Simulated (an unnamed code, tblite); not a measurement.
CsAsF₆: GFN1-xTB, run from Python

These are simulated results from tblite 0.8.0, not measurements. The cell began as a database structure and was relaxed with r2SCAN in plane waves (unnamed code). It may be hypothetical. All runs are without spin polarisation.

It is trigonal, R-3 (No. 148); a = 7.700 Å, c = 7.907 Å in the conventional setting, 16.92 Å³ an atom. Cs has 12 F at 3.12–3.26 Å; As has 6 F at 1.74 Å; F has 1 As at 1.74 Å and 2 Cs at 3.12–3.26 Å.

tblite solves periodic systems at the zone centre alone, so the script builds a cluster of 2×2×1 conventional cells (96 atoms), which folds in a coarse mesh of k points.

run.py reads:

```python
import json
from ase import Atoms
from ase.build import make_supercell
from ase.units import Bohr, GPa, Hartree
from tblite.interface import Calculator

atoms = Atoms(['Cs', 'As', 'F', 'F', 'F', 'F', 'F', 'F'],
              cell=[[3.85013235, 2.22287495, 2.63568531], [-3.85013235, 2.22287495, 2.63568531], [0.0, -4.4457499, 2.63568531]],
              scaled_positions=[[0.5, 0.5, 0.5], [0.0, 0.0, 0.0], [0.178862668, 0.281217724, 0.923922758], [0.281217724, 0.923922758, 0.178862668], [0.076077242, 0.821137332, 0.718782276], [0.718782276, 0.076077242, 0.821137332], [0.821137332, 0.718782276, 0.076077242], [0.923922758, 0.178862668, 0.281217724]],
              pbc=True)
cluster = make_supercell(atoms, [[2, -2, 0], [0, 2, -2], [1, 1, 1]])
calc = Calculator('GFN1-xTB', cluster.numbers, cluster.positions / Bohr, lattice=cluster.cell[:] / Bohr, periodic=cluster.pbc)
calc.set('temperature', 0.02 / Hartree)
calc.set('max-iter', 150)
res = calc.singlepoint()
levels = res.get('orbital-energies') * Hartree
nv = round(res.get('orbital-occupations').sum() / 2)
cells = len(cluster) // len(atoms)
out = {'energy_per_cell': res.get('energy') * Hartree / cells, 'homo': levels[nv - 1], 'lumo': levels[nv],
       'stress': (-res.get('virial') * Hartree / cluster.get_volume() / GPa).tolist(), 'charges': res.get('charges')[:len(atoms)].tolist(), 'electrons': 2 * nv / cells}
json.dump(out, open('results.json', 'w'))
for key, value in out.items():
    print(key, value)
```

Command: `python run.py`.

What it printed:

```
------------------------------------------------------------
  cycle        total energy    energy error   density error
------------------------------------------------------------
      1     -375.6185407712  -3.7555303E+02   8.0889098E-01
      2     -385.8293912265  -1.0210850E+01   1.3808078E+00
      3      721.0133307865   1.1068427E+03   9.4483569E-01
      4      347.8221322978  -3.7319120E+02   1.0602721E+00
      5      689.9367392189   3.4211461E+02   1.2476702E+00
      6      1017.628027161   3.2769129E+02   1.1491931E+00
      7      974.8442094011  -4.2783818E+01   1.1050816E+00
      8      876.8939008695  -9.7950309E+01   1.0722920E+00
      9      610.2817029432  -2.6661220E+02   9.6631496E-01
     10      403.7322141524  -2.0654949E+02   8.5004969E-01
     11      25.04291870583  -3.7868930E+02   5.5339826E-01
     12      130.5858681232   1.0554295E+02   6.5747669E-01
     13     -112.4459966865  -2.4303186E+02   4.2689284E-01
     14      8.621282043284   1.2106728E+02   5.6103864E-01
     15     -197.1118986517  -2.0573318E+02   3.4582739E-01
     16     -269.4909748750  -7.2379076E+01   2.8092821E-01
     17     -373.8064419158  -1.0431547E+02   2.2213817E-01
     18     -404.6295843176  -3.0823142E+01   2.4306856E-01
     19     -350.6782156723   5.3951369E+01   2.1122927E-01
     20     -354.1701371397  -3.4919215E+00   1.9652727E-01
     21     -354.6762894874  -5.0615235E-01   1.7513977E-01
     22     -363.2415402678  -8.5652508E+00   1.6034172E-01
     23     -384.5681028218  -2.1326563E+01   1.3876894E-01
     24     -403.1345389107  -1.8566436E+01   9.5738469E-02
     25     -401.6245243934   1.5100145E+00   9.2216932E-02
     26     -405.1628348139  -3.5383104E+00   6.4881232E-02
     27     -404.8125361491   3.5029866E-01   3.7553790E-02
     28     -404.5262610054   2.8627514E-01   4.0863014E-02
     29     -405.6606452633  -1.1343843E+00   1.9475038E-02
     30     -405.9019097876  -2.4126452E-01   1.4789126E-02
     31     -406.0094577422  -1.0754795E-01   7.7198596E-03
     32     -406.0250846415  -1.5626899E-02   5.5770593E-03
     33     -405.7328602128   2.9222443E-01   1.3040383E-02
     34     -406.0080198737  -2.7515966E-01   4.9552947E-03
     35     -405.9730760844   3.4943789E-02   6.3996957E-03
     36     -406.0077514286  -3.4675344E-02   4.6094480E-03
     37     -406.0263598136  -1.8608385E-02   3.1012488E-03
     38     -406.0271722310  -8.1241739E-04   2.9398629E-03
     39     -406.0060313908   2.1140840E-02   4.0803499E-03
     40     -406.0139691628  -7.9377720E-03   3.3197578E-03
     41     -406.0181220279  -4.1528651E-03   2.8520656E-03
     42     -406.0208759359  -2.7539080E-03   2.4455479E-03
     43     -406.0264901946  -5.6142587E-03   1.5346780E-03
     44     -406.0272492840  -7.5908940E-04   1.0924090E-03
     45     -406.0273166712  -6.7387200E-05   8.8337039E-04
     46     -406.0273033827   1.3288556E-05   4.6274010E-04
     47     -406.0273705212  -6.7138507E-05   1.6399569E-04
     48     -406.0273667383   3.7829284E-06   7.7054320E-05
     49     -406.0273603069   6.4313351E-06   9.1317997E-05
     50     -406.0273741352  -1.3828281E-05   3.2680658E-05
     51     -406.0273742999  -1.6465890E-07   2.1254471E-05
     52     -406.0273749389  -6.3899273E-07   6.9176085E-06
------------------------------------------------------------

energy_per_cell -920.7139696601638
homo 35.170515926734915
lumo 40.86672589560444
stress [[-2.939037615450808, -0.008578259751834953, 5.029064490585864e-05], [-0.00857825975183469, -2.9492514430007386, -0.00028908212263153185], [5.029064490564691e-05, -0.0002890821226316356, -4.821647029118773]]
charges [0.9157293823353787, 0.4050857996503172, -0.2210643113002284, -0.22120156011724657, -0.22132873290519073, -0.22100953369318943, -0.22085975689448256, -0.22093608291693023]
electrons 48.0
```

The cycle table is in hartree for the whole cluster, and the lines after it are in eV (the energy for one cell). The printed stress is in GPa and positive in compression, and the pressure is its mean diagonal.

GFN1-xTB gives a gap of 5.70 eV. On the same cell, plane-wave PBE (unnamed code, 6×6×6 k points and the special points) gives a gap of 5.92 eV and r2SCAN a gap of 6.78 eV; on shared hosts these took about 15 and 37 core-seconds on the 8-atom cell. Spin-orbit coupling, left out in all these runs, can cut or reorder the gap by tenths of an eV, up to about 1 eV with Pb or Bi. xTB was fitted to molecules, so gaps, charges and pressures of solids can be far off, and the gap also depends on the size of the cluster.

The same script was run on cells scaled at fixed shape and fractional coordinates:

```tsv
volume (Å³/atom)	energy (meV/atom)	pressure (GPa, positive in compression)	gap (eV)
14.89	-12.7	2.32	7.05
15.90	-15.5	-1.18	6.35
16.92	0.0	-3.57	5.70
17.93	28.2	-5.23	5.09
18.95	65.2	-6.40	4.54
```

A Birch-Murnaghan fit puts the minimum at 15.52 Å³/atom, 8.3 % below the given cell, with a bulk modulus of 50.3 GPa at fixed shape.

xTB was fitted mostly to molecules, and a small cluster samples few k points, so gaps, pressures and kinks along a curve can be far from a solid's.

Spin-orbit coupling is left out.
